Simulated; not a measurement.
# GeB2I3: a trial structure relaxed, part 2 of 3

The task: take a trial cell of GeB2I3 to zero force and stress.

DFT PBE, scalar-relativistic, plane waves, PAW.

## 3. Full relaxation

input.yaml

```yaml
crystal:
  lattice:
    - [3.77927514, 0.0, 0.0]
    - [0.0, 3.77927514, 0.0]
    - [0.0, 0.0, 11.44226685]
  atoms:
    - { symbol: Ge, position: [0.5, 0.5, 0.0] }
    - { symbol: B, position: [0.5, 0.5, 0.32482469] }
    - { symbol: B, position: [0.5, 0.5, 0.67517531] }
    - { symbol: I, position: [0.0, 0.0, 0.83906811] }
    - { symbol: I, position: [0.0, 0.0, 0.16093189] }
    - { symbol: I, position: [0.0, 0.0, 0.5] }
basis:
  ecutwfc: 420
kpoints:
  mp_grid: { grid: [10, 10, 4] }
hamiltonian:
  xc: pbe
scf:
  occupations: { method: gaussian, width: 0.1 }
output:
  forces: true
  stress: true
  eigenvalues: true
relax:
  adjacent_minimum: "off"
  f_tol: 0.01
  max_steps: 80
  cell: { stress_tol: 0.05 }
```

Launch:

```console
> dft run input.yaml --threads 1 --pin off --max-ram 2560MiB --backend cpu --events-out ev --progress --plain --runs-dir out
```

Output:

```text
Warning: RAYON_NUM_THREADS=1 ignored (pool sized by the plan → 1); use --threads N
Engine: dft, aarch64-unknown-linux-gnu
Pseudopotentials: kind: paw
Pseudopotential: Ge, paw, valence charge 14, recommended cutoff 420 eV (normal), Ge.paw
Pseudopotential: B, paw, valence charge 3, recommended cutoff 420 eV (normal), B.paw
Pseudopotential: I, paw, valence charge 17, recommended cutoff 420 eV (normal), I.paw
Functional definition: PBE
  parameter kappa = 0.804
  parameter beta = 0.06672455060314922
  exchange = pbe_x(kappa = kappa, mu = beta*pi^2/3)
  correlation = pbe_c(beta = beta)
Crystal: 6 atoms, lattice volume = 163.429 Å³
Basis set: ecut = 420 eV, 3159 PW (Γ), exchange–correlation on 54×54×160 points (8 copies of the dense FFT grid, shifted against one another)
Bands: 43, of which v1, the nominal top of the filled ones, is band 36 counted from 1 (35 counted from 0)
Symmetry: 16 space group operations
Space group: P4/mmm (ITA 123), of the structure as read, at distance tolerance 5.5e-5 Å
k-points: 63 of 400
Non-local potential: Ge, projectors of the file, l = 0: 2, l = 1: 2, l = 2: 3, l = 3: 1
Non-local potential: B, projectors of the file, l = 0: 2, l = 1: 2, l = 2: 1
Non-local potential: I, projectors of the file, l = 0: 2, l = 1: 2, l = 2: 2, l = 3: 2
PAW form: soft (Blöchl's): semilocal exchange-correlation on the pseudo side does not see the compensation charge
PAW one-centre angular grid: Ge, 590 points (default); XC on 64 Gauss nodes
PAW one-centre angular grid: B, 110 points (default); XC on 64 Gauss nodes
PAW one-centre angular grid: I, 590 points (default); XC on 64 Gauss nodes
Initial density: superposition of atomic densities (neutral atoms: chi_scale 0, normalization atom), corrected by the library's trained network
Initial wavefunctions: pseudopotential atomic-orbital guess
Functional: x = pbe(κ = 0.804, μ = 0.2195149727645171), c = pbe(β = 0.06672455060314922)
SCF iter   1: F=—  HF=-27136.771667 eV  |F-HF|=—  |Δ(HF+E_count)|=         —  Δρ=2.50e-3  dr2=3.30e-2  ethr=1.77e-3  ⟨swp⟩=9.2  Hψ=11538  notcnv=0
preconditioner: auto → Kerker (q_TF=auto, 2.374 Å⁻¹)  [metal: Δε(μ)=0.033 eV  Ē_g=6.948 eV  σ=0.100 eV  W_gap=0.18  n_scr=40 (ndim 8)  ℏωp=16.2 eV  f_vac=0.000  D(μ)=1.00/eV (n_scr^D=2)]
SCF iter   2: F=—  HF=-27136.767106 eV  |F-HF|=—  |Δ(HF+E_count)|=   4.56e-3  Δρ=1.47e-3  dr2=1.55e-2  ethr=4.64e-5  ⟨swp⟩=1.9  Hψ=3680  notcnv=0  defer=20
SCF iter   3: F=—  HF=-27136.765921 eV  |F-HF|=—  |Δ(HF+E_count)|=   1.19e-3  Δρ=6.92e-4  dr2=1.42e-3  ethr=2.18e-5  ⟨swp⟩=2.0  Hψ=3790  notcnv=0  defer=20
SCF iter   4: F=—  HF=-27136.765297 eV  |F-HF|=—  |Δ(HF+E_count)|=   6.23e-4  Δρ=2.68e-4  dr2=4.35e-4  ethr=2.00e-6  ⟨swp⟩=2.5  Hψ=4500  notcnv=0  defer=20
SCF iter   5: F=—  HF=-27136.765265 eV  |F-HF|=—  |Δ(HF+E_count)|=   3.22e-5  Δρ=1.35e-4  dr2=1.74e-4  ethr=6.13e-7  ⟨swp⟩=2.0  Hψ=4808  notcnv=0  defer=20
SCF iter   6: F=—  HF=-27136.765240 eV  |F-HF|=—  |Δ(HF+E_count)|=   2.49e-5  Δρ=9.89e-5  dr2=4.15e-5  ethr=2.44e-7  ⟨swp⟩=2.0  Hψ=3463  notcnv=0  defer=20
SCF iter   7: F=—  HF=-27136.765222 eV  |F-HF|=—  |Δ(HF+E_count)|=   1.81e-5  Δρ=2.30e-5  dr2=1.95e-6  ethr=5.85e-8  ⟨swp⟩=2.0  Hψ=4866  notcnv=0  defer=23
SCF iter   8: F=—  HF=-27136.765223 eV  |F-HF|=—  |Δ(HF+E_count)|=   5.27e-7  Δρ=6.96e-6  dr2=2.34e-7  ethr=2.74e-9  ⟨swp⟩=2.0  Hψ=3459  notcnv=0  defer=23
SCF iter   9: F=-27136.765223 eV  HF=-27136.765223 eV  |F-HF|=3.37e-9  |Δ(HF+E_count)|=   6.21e-8  Δρ=2.12e-6  dr2=1.40e-8  ethr=1.41e-10  ⟨swp⟩=8.9  Hψ=10977  notcnv=0
SCF 1 converged in 9 iterations: F = -27136.765223 eV  dr2 = 1.40e-8
relax step   1: F+E_penalty+E_count = -27136.76522261 eV  Δ(F+E_penalty+E_count) = +0.000e0 eV  max|allowed force component| = 3.730e-1 eV/Å  Δτ_max = 0.0000 Å  P = -2.008 GPa  Ω = 163.429 Å³  (9 SCF iters, dr2 threshold 1.00e-7 eV, accepted)
Crystal: 6 atoms, lattice volume = 152.560 Å³
Basis set: ecut = 420 eV, 2981 PW (Γ), exchange–correlation on 54×54×160 points (8 copies of the dense FFT grid, shifted against one another)
Initial density: handed on by an earlier stage of this run
Initial wavefunctions: those handed on with the density
iter 1 solved again at ethr=8.48e-4 eV; its pass at ethr=3.10e-3 eV (dr2=6.02e-1 eV) is discarded
SCF iter   1: F=—  HF=-27137.080931 eV  |F-HF|=—  |Δ(HF+E_count)|=         —  Δρ=7.39e-3  dr2=6.07e-1  ethr=8.48e-4  ⟨swp⟩=1.0  Hψ=13653  notcnv=0
preconditioner: auto → Kerker (q_TF=auto, 2.402 Å⁻¹)  [metal: Δε(μ)=0.036 eV  Ē_g=7.135 eV  σ=0.100 eV  W_gap=0.20  n_scr=40 (ndim 8)  ℏωp=16.7 eV  f_vac=0.000  D(μ)=1.30/eV (n_scr^D=4)]
SCF iter   2: F=—  HF=-27137.031736 eV  |F-HF|=—  |Δ(HF+E_count)|=   4.92e-2  Δρ=3.81e-3  dr2=2.62e-1  ethr=8.48e-4  ⟨swp⟩=1.8  Hψ=2868  notcnv=0
SCF iter   3: F=—  HF=-27137.005119 eV  |F-HF|=—  |Δ(HF+E_count)|=   2.66e-2  Δρ=1.18e-3  dr2=2.42e-2  ethr=3.69e-4  ⟨swp⟩=1.8  Hψ=3060  notcnv=0  defer=2
SCF iter   4: F=—  HF=-27137.003638 eV  |F-HF|=—  |Δ(HF+E_count)|=   1.48e-3  Δρ=7.63e-4  dr2=2.27e-3  ethr=3.41e-5  ⟨swp⟩=2.0  Hψ=3873  notcnv=0  defer=4
SCF iter   5: F=—  HF=-27137.003152 eV  |F-HF|=—  |Δ(HF+E_count)|=   4.86e-4  Δρ=3.45e-4  dr2=5.35e-4  ethr=3.20e-6  ⟨swp⟩=2.0  Hψ=3797  notcnv=0  defer=4
SCF iter   6: F=—  HF=-27137.003093 eV  |F-HF|=—  |Δ(HF+E_count)|=   5.91e-5  Δρ=1.16e-4  dr2=6.17e-5  ethr=7.54e-7  ⟨swp⟩=2.0  Hψ=3744  notcnv=0  defer=5
SCF iter   7: F=—  HF=-27137.003094 eV  |F-HF|=—  |Δ(HF+E_count)|=   1.23e-6  Δρ=3.42e-5  dr2=3.63e-6  ethr=8.70e-8  ⟨swp⟩=2.0  Hψ=3871  notcnv=0  defer=8
SCF iter   8: F=-27137.003094 eV  HF=-27137.003095 eV  |F-HF|=1.49e-7  |Δ(HF+E_count)|=   2.27e-7  Δρ=1.09e-5  dr2=4.10e-7  ethr=8.45e-10  ⟨swp⟩=9.6  Hψ=11637  notcnv=0
SCF 2 converged in 8 iterations: F = -27137.003094 eV  dr2 = 4.10e-7
relax step   2: F+E_penalty+E_count = -27137.00309449 eV  Δ(F+E_penalty+E_count) = -2.379e-1 eV  max|allowed force component| = 2.380e-1 eV/Å  Δτ_max = 0.1942 Å  P = -0.843 GPa  Ω = 152.560 Å³  energy of the carried Pulay correction = +1.838e-3 eV  (8 SCF iters, dr2 threshold 6.00e-7 eV, accepted)
Crystal: 6 atoms, lattice volume = 148.089 Å³
Basis set: ecut = 420 eV, 2893 PW (Γ), exchange–correlation on 54×54×160 points (8 copies of the dense FFT grid, shifted against one another)
iter 1 solved again at ethr=1.82e-4 eV; its pass at ethr=3.10e-3 eV (dr2=1.29e-1 eV) is discarded
SCF iter   1: F=—  HF=-27137.140141 eV  |F-HF|=—  |Δ(HF+E_count)|=         —  Δρ=6.03e-3  dr2=1.31e-1  ethr=1.82e-4  ⟨swp⟩=1.5  Hψ=13323  notcnv=0
preconditioner: auto → Kerker (q_TF=auto, 2.414 Å⁻¹)  [metal: Δε(μ)=0.016 eV  Ē_g=7.315 eV  σ=0.100 eV  W_gap=0.09  n_scr=28 (ndim 8)  ℏωp=17.0 eV  f_vac=0.000  D(μ)=1.63/eV (n_scr^D=4)]
SCF iter   2: F=—  HF=-27137.117472 eV  |F-HF|=—  |Δ(HF+E_count)|=   2.27e-2  Δρ=2.67e-3  dr2=2.97e-2  ethr=1.82e-4  ⟨swp⟩=1.9  Hψ=3060  notcnv=0
SCF iter   3: F=—  HF=-27137.112307 eV  |F-HF|=—  |Δ(HF+E_count)|=   5.16e-3  Δρ=5.49e-4  dr2=2.59e-3  ethr=4.18e-5  ⟨swp⟩=2.0  Hψ=3305  notcnv=0
SCF iter   4: F=—  HF=-27137.112257 eV  |F-HF|=—  |Δ(HF+E_count)|=   5.01e-5  Δρ=1.77e-4  dr2=1.94e-4  ethr=3.64e-6  ⟨swp⟩=1.8  Hψ=2851  notcnv=0
SCF iter   5: F=—  HF=-27137.112260 eV  |F-HF|=—  |Δ(HF+E_count)|=   3.35e-6  Δρ=5.70e-5  dr2=2.02e-5  ethr=2.74e-7  ⟨swp⟩=2.4  Hψ=4854  notcnv=0
SCF iter   6: F=—  HF=-27137.112260 eV  |F-HF|=—  |Δ(HF+E_count)|=   5.52e-7  Δρ=3.25e-5  dr2=4.30e-6  ethr=2.84e-8  ⟨swp⟩=2.0  Hψ=3653  notcnv=0
SCF iter   7: F=—  HF=-27137.112259 eV  |F-HF|=—  |Δ(HF+E_count)|=   1.34e-6  Δρ=1.52e-5  dr2=7.97e-7  ethr=6.06e-9  ⟨swp⟩=2.0  Hψ=3636  notcnv=0
SCF iter   8: F=-27137.112259 eV  HF=-27137.112259 eV  |F-HF|=2.22e-8  |Δ(HF+E_count)|=  4.95e-10  Δρ=4.55e-6  dr2=7.54e-8  ethr=8.45e-10  ⟨swp⟩=5.8  Hψ=10589  notcnv=0
SCF 3 converged in 8 iterations: F = -27137.112259 eV  dr2 = 7.54e-8
relax step   3: F+E_penalty+E_count = -27137.11225858 eV  Δ(F+E_penalty+E_count) = -1.092e-1 eV  max|allowed force component| = 2.442e-1 eV/Å  Δτ_max = 0.1951 Å  P = +0.262 GPa  Ω = 148.089 Å³  energy of the carried Pulay correction = +2.631e-3 eV  (8 SCF iters, dr2 threshold 6.00e-7 eV, accepted)
[... from here on, the SCF cycles and remarks between the steps are left out ...]
relax step   4: F+E_penalty+E_count = -27137.24256799 eV  Δ(F+E_penalty+E_count) = -1.303e-1 eV  max|allowed force component| = 3.659e-1 eV/Å  Δτ_max = 0.1959 Å  P = +0.692 GPa  Ω = 149.132 Å³  energy of the carried Pulay correction = +2.444e-3 eV  (8 SCF iters, dr2 threshold 6.00e-7 eV, accepted)
relax step   5: F+E_penalty+E_count = -27137.48740876 eV  Δ(F+E_penalty+E_count) = -2.448e-1 eV  max|allowed force component| = 9.900e-1 eV/Å  Δτ_max = 0.1959 Å  P = +1.010 GPa  Ω = 151.115 Å³  energy of the carried Pulay correction = +2.092e-3 eV  (8 SCF iters, dr2 threshold 6.00e-7 eV, accepted)
relax step   6: F+E_penalty+E_count = -27138.11281729 eV  Δ(F+E_penalty+E_count) = -6.254e-1 eV  max|allowed force component| = 1.954e0 eV/Å  Δτ_max = 0.1950 Å  P = +1.080 GPa  Ω = 152.863 Å³  energy of the carried Pulay correction = +1.785e-3 eV  (9 SCF iters, dr2 threshold 6.00e-7 eV, accepted)
relax step   7: F+E_penalty+E_count = -27138.65050196 eV  Δ(F+E_penalty+E_count) = -5.377e-1 eV  max|allowed force component| = 1.437e-1 eV/Å  Δτ_max = 0.1933 Å  P = +2.345 GPa  Ω = 153.872 Å³  energy of the carried Pulay correction = +1.609e-3 eV  (10 SCF iters, dr2 threshold 6.00e-7 eV, accepted)
relax step   8: F+E_penalty+E_count = -27138.67015882 eV  Δ(F+E_penalty+E_count) = -1.966e-2 eV  max|allowed force component| = 4.844e-1 eV/Å  Δτ_max = 0.0520 Å  P = -0.857 GPa  Ω = 168.529 Å³  energy of the carried Pulay correction = -8.209e-4 eV  (11 SCF iters, dr2 threshold 6.00e-7 eV, accepted)
relax step   9: F+E_penalty+E_count = -27138.76357649 eV  Δ(F+E_penalty+E_count) = -9.342e-2 eV  max|allowed force component| = 2.316e-1 eV/Å  Δτ_max = 0.0729 Å  P = +0.226 GPa  Ω = 166.729 Å³  energy of the carried Pulay correction = -5.340e-4 eV  (9 SCF iters, dr2 threshold 6.00e-7 eV, accepted)
relax step  10: F+E_penalty+E_count = -27138.80336255 eV  Δ(F+E_penalty+E_count) = -3.979e-2 eV  max|allowed force component| = 9.321e-2 eV/Å  Δτ_max = 0.0633 Å  P = +0.077 GPa  Ω = 171.831 Å³  energy of the carried Pulay correction = -1.339e-3 eV  (8 SCF iters, dr2 threshold 6.00e-7 eV, accepted)
relax step  11: F+E_penalty+E_count = -27138.81724891 eV  Δ(F+E_penalty+E_count) = -1.389e-2 eV  max|allowed force component| = 3.430e-2 eV/Å  Δτ_max = 0.0510 Å  P = +0.012 GPa  Ω = 176.448 Å³  energy of the carried Pulay correction = -2.047e-3 eV  (7 SCF iters, dr2 threshold 5.43e-7 eV, accepted)
relax step  12: F+E_penalty+E_count = -27138.82115011 eV  Δ(F+E_penalty+E_count) = -3.901e-3 eV  max|allowed force component| = 8.077e-3 eV/Å  Δτ_max = 0.0377 Å  P = -0.003 GPa  Ω = 180.014 Å³  energy of the carried Pulay correction = -2.580e-3 eV  (8 SCF iters, dr2 threshold 8.61e-8 eV, accepted)
relax step  13: F+E_penalty+E_count = -27138.82132524 eV  Δ(F+E_penalty+E_count) = -1.751e-4 eV  max|allowed force component| = 2.721e-3 eV/Å  Δτ_max = 0.0127 Å  P = -0.001 GPa  Ω = 181.182 Å³  energy of the carried Pulay correction = -2.753e-3 eV  (8 SCF iters, dr2 threshold 8.02e-9 eV, accepted)
relax step  14: F+E_penalty+E_count = -27138.82824423 eV  Δ(F+E_penalty+E_count) = -6.919e-3 eV  max|allowed force component| = 3.135e-3 eV/Å  Δτ_max = 0.0000 Å  P = +0.052 GPa  Ω = 181.182 Å³  stress off target by 1.22e-1 GPa  SCF on the basis re-selected at this cell (its energy is not comparable with the rows above)  (10 SCF iters)
relax step  15: F+E_penalty+E_count = -27138.82890060 eV  Δ(F+E_penalty+E_count) = -6.564e-4 eV  max|allowed force component| = 1.624e-2 eV/Å  Δτ_max = 0.0191 Å  P = -0.002 GPa  Ω = 183.735 Å³  energy of the carried Pulay correction = -5.749e-4 eV  (7 SCF iters, dr2 threshold 3.71e-8 eV, accepted)
relax step  16: F+E_penalty+E_count = -27138.82878760 eV  Δ(F+E_penalty+E_count) = +1.130e-4 eV  max|allowed force component| = 1.143e-2 eV/Å  Δτ_max = 0.0211 Å  P = +0.006 GPa  Ω = 185.806 Å³  energy of the carried Pulay correction = -1.078e-3 eV  (8 SCF iters, dr2 threshold 1.65e-8 eV, accepted)
relax step  17: F+E_penalty+E_count = -27138.82878045 eV  Δ(F+E_penalty+E_count) = +7.152e-6 eV  max|allowed force component| = 2.223e-3 eV/Å  Δτ_max = 0.0009 Å  P = +0.005 GPa  Ω = 185.979 Å³  energy of the carried Pulay correction = -1.124e-3 eV  (5 SCF iters, dr2 threshold 8.17e-9 eV, accepted)
iter 1 solved again at ethr=3.02e-7 eV; its pass at ethr=3.10e-3 eV (dr2=2.14e-4 eV) is discarded
SCF iter   1: F=—  HF=-27138.799764 eV  |F-HF|=—  |Δ(HF+E_count)|=         —  Δρ=6.43e-4  dr2=3.91e-5  ethr=3.02e-7  ⟨swp⟩=3.1  Hψ=18248  notcnv=0
preconditioner: auto → LDOS  [metal: Δε(μ)=0.064 eV  Ē_g=7.689 eV  σ=0.100 eV  W_gap=0.33  n_scr=36 (ndim 8)  ℏωp=15.2 eV  f_vac=0.157  D(μ)=2.52/eV (n_scr^D=6)  β→1.0]
SCF iter   2: F=—  HF=-27138.829936 eV  |F-HF|=—  |Δ(HF+E_count)|=   3.02e-2  Δρ=8.35e-5  dr2=7.14e-5  ethr=5.51e-8  ⟨swp⟩=3.0  Hψ=4253  notcnv=0
SCF iter   3: F=—  HF=-27138.829924 eV  |F-HF|=—  |Δ(HF+E_count)|=   1.19e-5  Δρ=4.87e-5  dr2=1.33e-5  ethr=5.51e-8  ⟨swp⟩=2.1  Hψ=4391  notcnv=0
SCF iter   4: F=—  HF=-27138.829899 eV  |F-HF|=—  |Δ(HF+E_count)|=   2.48e-5  Δρ=2.42e-5  dr2=3.74e-6  ethr=1.87e-8  ⟨swp⟩=2.0  Hψ=4359  notcnv=0
SCF iter   5: F=—  HF=-27138.829921 eV  |F-HF|=—  |Δ(HF+E_count)|=   2.18e-5  Δρ=9.78e-6  dr2=6.01e-7  ethr=5.27e-9  ⟨swp⟩=2.0  Hψ=3166  notcnv=0
SCF iter   6: F=—  HF=-27138.829922 eV  |F-HF|=—  |Δ(HF+E_count)|=   3.21e-7  Δρ=3.52e-6  dr2=5.48e-8  ethr=8.47e-10  ⟨swp⟩=2.0  Hψ=4128  notcnv=0
SCF iter   7: F=—  HF=-27138.829922 eV  |F-HF|=—  |Δ(HF+E_count)|=   7.96e-8  Δρ=1.66e-6  dr2=1.02e-8  ethr=7.72e-11  ⟨swp⟩=2.0  Hψ=4008  notcnv=0
SCF iter   8: F=—  HF=-27138.829922 eV  |F-HF|=—  |Δ(HF+E_count)|=   9.95e-9  Δρ=4.73e-7  dr2=1.03e-9  ethr=1.43e-11  ⟨swp⟩=2.0  Hψ=3975  notcnv=0
SCF iter   9: F=—  HF=-27138.829922 eV  |F-HF|=—  |Δ(HF+E_count)|=  6.73e-10  Δρ=1.43e-7  dr2=6.83e-11  ethr=1.45e-12  ⟨swp⟩=2.0  Hψ=3979  notcnv=0
SCF iter  10: F=-27138.829922 eV  HF=-27138.829922 eV  |F-HF|=8.73e-11  |Δ(HF+E_count)|=  8.00e-11  Δρ=4.80e-8  dr2=2.83e-12  ethr=1.00e-12  ⟨swp⟩=5.2  Hψ=10188  notcnv=0
SCF 18 converged in 10 iterations: F = -27138.829922 eV  dr2 = 2.83e-12
relax step  18: F+E_penalty+E_count = -27138.82992166 eV  Δ(F+E_penalty+E_count) = -1.141e-3 eV  max|allowed force component| = 2.953e-3 eV/Å  Δτ_max = 0.0000 Å  P = +0.002 GPa  Ω = 185.979 Å³  stress off target by 1.03e-2 GPa  SCF on the basis re-selected at this cell (its energy is not comparable with the rows above)  (10 SCF iters)
basis re-selected at this cell: Δ(F+E_penalty+E_count) = -1.141e-3 eV, ΔP = -0.003 GPa vs the last step (what re-selecting the basis moved, of the pressure what is left beyond the Pulay correction that the steps carried, after the strain that the cell walked since its last selection, with what the two solves' SCF thresholds leave and, on support functions, any second-order correction that the steps lacked; it is no measure of the basis error at this ecutwfc). This SCF's stress stands 1.03e-2 GPa from its target on what of the cell is left free (relax.cell.stress_tol is 5.00e-2 GPa) and its largest allowed force component is 2.95e-3 eV/Å (relax.f_tol is 1.00e-2 eV/Å): within both
SCF converged after 10 iterations
Free energy (F): -27138.829922 eV
Harris-Foulkes:  -27138.829922 eV  (|F-HF|=8.73e-11)
Internal energy: -27138.817329 eV  (E = F + TS)
E sigma→0 (E₀):  -27138.823625 eV
Entropy (-TS):   -0.012593 eV (-2.099 meV/atom)
Fermi energy:    5.191878 eV
--- Per-component energies (eV) ---
  E_band       = -1405.984157
  E_kinetic    = 751.108929
  E_local      = -10596.609863  (includes V_loc(G=0)·N_el)
  E_nonlocal   = 165.884552
  E_hartree    = 5167.861904
  E_xc         = -515.838980
  E_vxc        = -515.271066  (∫ρ·V_xc dr)
  E_paw        = -16613.976499  (= ΣΔE_a)
  E_vpaw       = -1546.820763  (= ΣTr[D̂ρ^β])
  E_aug_tail   = 0.000215  (compensation charges beyond the density's cutoff)
  E_ewald      = -5497.247587
  E_smearing   = -0.012593  (= −TS)
  E_closure    = 0.000000  (closes the sum)
  Σ components = -27138.829922   (vs F -27138.829922, Δ=0.00e0)
--- Forces (eV/Å), atoms counted from 1 ---
  atom   1  Ge     0.00000000     0.00000000     0.00000000
  atom   2  B      0.00000000     0.00000000    -0.00295295
  atom   3  B      0.00000000     0.00000000     0.00295295
  atom   4  I      0.00000000     0.00000000     0.00019115
  atom   5  I      0.00000000     0.00000000    -0.00019115
  atom   6  I      0.00000000    -0.00000000     0.00000000
  max |Σ_I F_I| component: 2.71e-20 eV/Å
--- Stress (GPa, compression-positive) ---
       -0.002273       0.000000       0.000000
        0.000000      -0.002273       0.000000
        0.000000       0.000000       0.010307
  P = ⅓ Tr σ = 0.0019 GPa (0.019 kbar)
--- Band table (eV; the first three rows and the last of 63) ---
  k-point 0: bands = ["-41.0862", "-41.0739", "-40.9354", "-40.9354", "-40.8920", "-39.5257", "-39.5257", "-39.5222", "-39.5221", "-39.4973", "-39.4973", "-39.4967", "-39.4967", "-39.4924", "-39.4896", "-20.3585", "-20.3535", "-20.3484", "-20.3484", "-20.3479", "-9.3644", "-8.0850", "-7.3657", "-2.7094", "-1.5301", "0.0847", "1.3809", "1.3809", "3.0173", "3.0952", "3.4115", "3.4115", "4.4293", "4.4293", "4.9405", "5.6848", "6.5752", "8.3117", "8.3117", "8.5417", "8.5417", "9.2374", "9.2374"]
  k-point 1: bands = ["-41.0862", "-41.0739", "-40.9354", "-40.9354", "-40.8920", "-39.5257", "-39.5257", "-39.5222", "-39.5221", "-39.4973", "-39.4973", "-39.4967", "-39.4967", "-39.4923", "-39.4896", "-20.3585", "-20.3535", "-20.3484", "-20.3484", "-20.3479", "-9.3644", "-8.0853", "-7.3653", "-2.7109", "-1.5301", "0.0911", "1.3809", "1.3809", "2.9667", "3.1374", "3.4112", "3.4112", "4.4298", "4.4298", "4.9181", "5.6953", "6.6126", "8.3084", "8.3084", "8.5409", "8.5409", "9.2425", "9.2425"]
  k-point 2: bands = ["-41.0862", "-41.0739", "-40.9354", "-40.9354", "-40.8920", "-39.5257", "-39.5257", "-39.5222", "-39.5221", "-39.4973", "-39.4973", "-39.4967", "-39.4967", "-39.4923", "-39.4896", "-20.3585", "-20.3535", "-20.3484", "-20.3484", "-20.3479", "-9.3644", "-8.0856", "-7.3649", "-2.7124", "-1.5301", "0.0975", "1.3809", "1.3809", "2.9333", "3.1624", "3.4110", "3.4110", "4.4303", "4.4303", "4.8972", "5.7043", "6.6506", "8.3052", "8.3052", "8.5402", "8.5402", "9.2476", "9.2476"]
  k-point 62: bands = ["-41.0818", "-41.0754", "-40.9360", "-40.9360", "-40.8904", "-39.5235", "-39.5234", "-39.5213", "-39.5212", "-39.4979", "-39.4979", "-39.4973", "-39.4973", "-39.4908", "-39.4881", "-20.3532", "-20.3505", "-20.3505", "-20.3494", "-20.3471", "-7.8560", "-6.7799", "-6.4359", "-3.1087", "-2.2099", "-0.9908", "-0.9908", "0.6919", "0.6919", "2.1157", "2.1157", "2.4699", "2.9284", "3.3567", "4.4681", "5.1427", "5.7014", "6.2720", "6.2720", "7.1175", "7.1175", "9.8798", "9.8798"]
--- Relaxed structure (16 steps of the walk, 16 accepted, 2 SCFs on fresh bases) ---
  F+E_penalty+E_count = -27138.82992166 eV   max|allowed force component| = 2.953e-3 eV/Å   (the final SCF, on the basis selected at the relaxed cell)
  cell:  # Å, volume = 185.9792 Å³
    - [3.8068741559406085, 6.2300206280468704e-34, 0.0]
    - [1.1555180163205464e-33, 3.8068741559406085, 0.0]
    - [0.0, 0.0, 12.832971807587205]
  atoms:
    - { symbol: Ge, position: [0.5, 0.5, -5.811587346940576e-19] }
    - { symbol: B, position: [0.5, 0.5, 0.43749446460872204] }
    - { symbol: B, position: [0.5, 0.5, 0.5625055353912779] }
    - { symbol: I, position: [3.082500951330366e-34, 4.4532202151794015e-35, 0.8578376253076753] }
    - { symbol: I, position: [3.0944447716132086e-34, -2.593633751697893e-35, 0.14216237469232457] }
    - { symbol: I, position: [-7.507686366123651e-34, -8.047978347529471e-35, 0.5] }
```

It took 8.2 min on 1 thread of Arm Neoverse V2, shared host; peak memory 0.66 GiB.

Step by step:

```
step  energy from step 1 (eV/cell)  largest force component (eV/Å)  pressure (GPa)  volume (Å³)
   1                        0.0000                          0.3730           -2.01       163.43
   2                       -0.2379                          0.2380           -0.84       152.56
   3                       -0.3470                          0.2442            0.26       148.09
   4                       -0.4773                          0.3659            0.69       149.13
   5                       -0.7222                          0.9900            1.01       151.12
   6                       -1.3476                          1.9540            1.08       152.86
   7                       -1.8853                          0.1437            2.34       153.87
   8                       -1.9049                          0.4844           -0.86       168.53
   9                       -1.9984                          0.2316            0.23       166.73
  10                       -2.0381                          0.0932            0.08       171.83
  11                       -2.0520                          0.0343            0.01       176.45
  12                       -2.0559                          0.0081            0.00       180.01
  13                       -2.0561                          0.0027            0.00       181.18
  14                       -2.0630                          0.0031            0.05       181.18
  15                       -2.0637                          0.0162            0.00       183.74
  16                       -2.0636                          0.0114            0.01       185.81
  17                       -2.0636                          0.0022            0.01       185.98
  18                       -2.0647                          0.0030            0.00       185.98
```

Step 1 is the start. Steps 14, 18 each repeat the geometry before them on a plane-wave basis chosen anew, so the energy can jump there without any move.

|  | before | after | change |
| --- | --- | --- | --- |
| a (Å) | 3.779 | 3.807 | +0.7 % |
| b (Å) | 3.779 | 3.807 | +0.7 % |
| c (Å) | 11.442 | 12.833 | +12.2 % |
| volume (Å³/atom) | 27.24 | 31.00 | +13.8 % |
| shortest distance (Å) | 3.245 | 1.604 | -50.6 % |
| space group (0.01 Å) | P4/mmm | P4/mmm | same |

The end holds layers, chains or molecules that no bond joins, and this functional has no dispersion term, so the space between them comes out too large.

The run keeps the 16 symmetry operations of the start, so it could not have lowered the symmetry.

(Continued in part 3 of 3.)
